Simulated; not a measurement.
The system is TeAs.

```
Te As
1.0
     0.00000    2.96767    2.96767
     2.96767    0.00000    2.96767
     2.96767    2.96767    0.00000
Te As
1 1
Direct
  0.50000 0.50000 0.50000
  0.00000 0.00000 0.00000
```

The cell comes from a database or a generator and needn't be the stable form of this composition.

Base run:

* Program: an electronic-structure code
* Functional: PBEsol
* Potentials or basis: all-electron LAPW, scalar-relativistic
* Cutoff: 197 eV (chosen from the basis error)
* Basis error allowed: 0.001 eV/atom
* k mesh: 8 × 8 × 8
* Occupations: fermi-dirac, width 0.05 eV
* Spin: no spin polarisation

Its results: pressure -2.8 GPa.

Problem. The run is repeated on the same cell with these changes: functional from PBEsol to LDA. What comes out?

Solution. Pressure -3.9 GPa.

LDA binds more tightly than PBEsol, so the same cell stands under less pressure.

Wall times with 2 atoms in the input: LDA band structure, 11 s; PBEsol band structure, 12 s. They ran on one thread of Arm Neoverse V2. Each time covers all that its run computed. The hosts were shared, so the times are rough. The program was a development build.
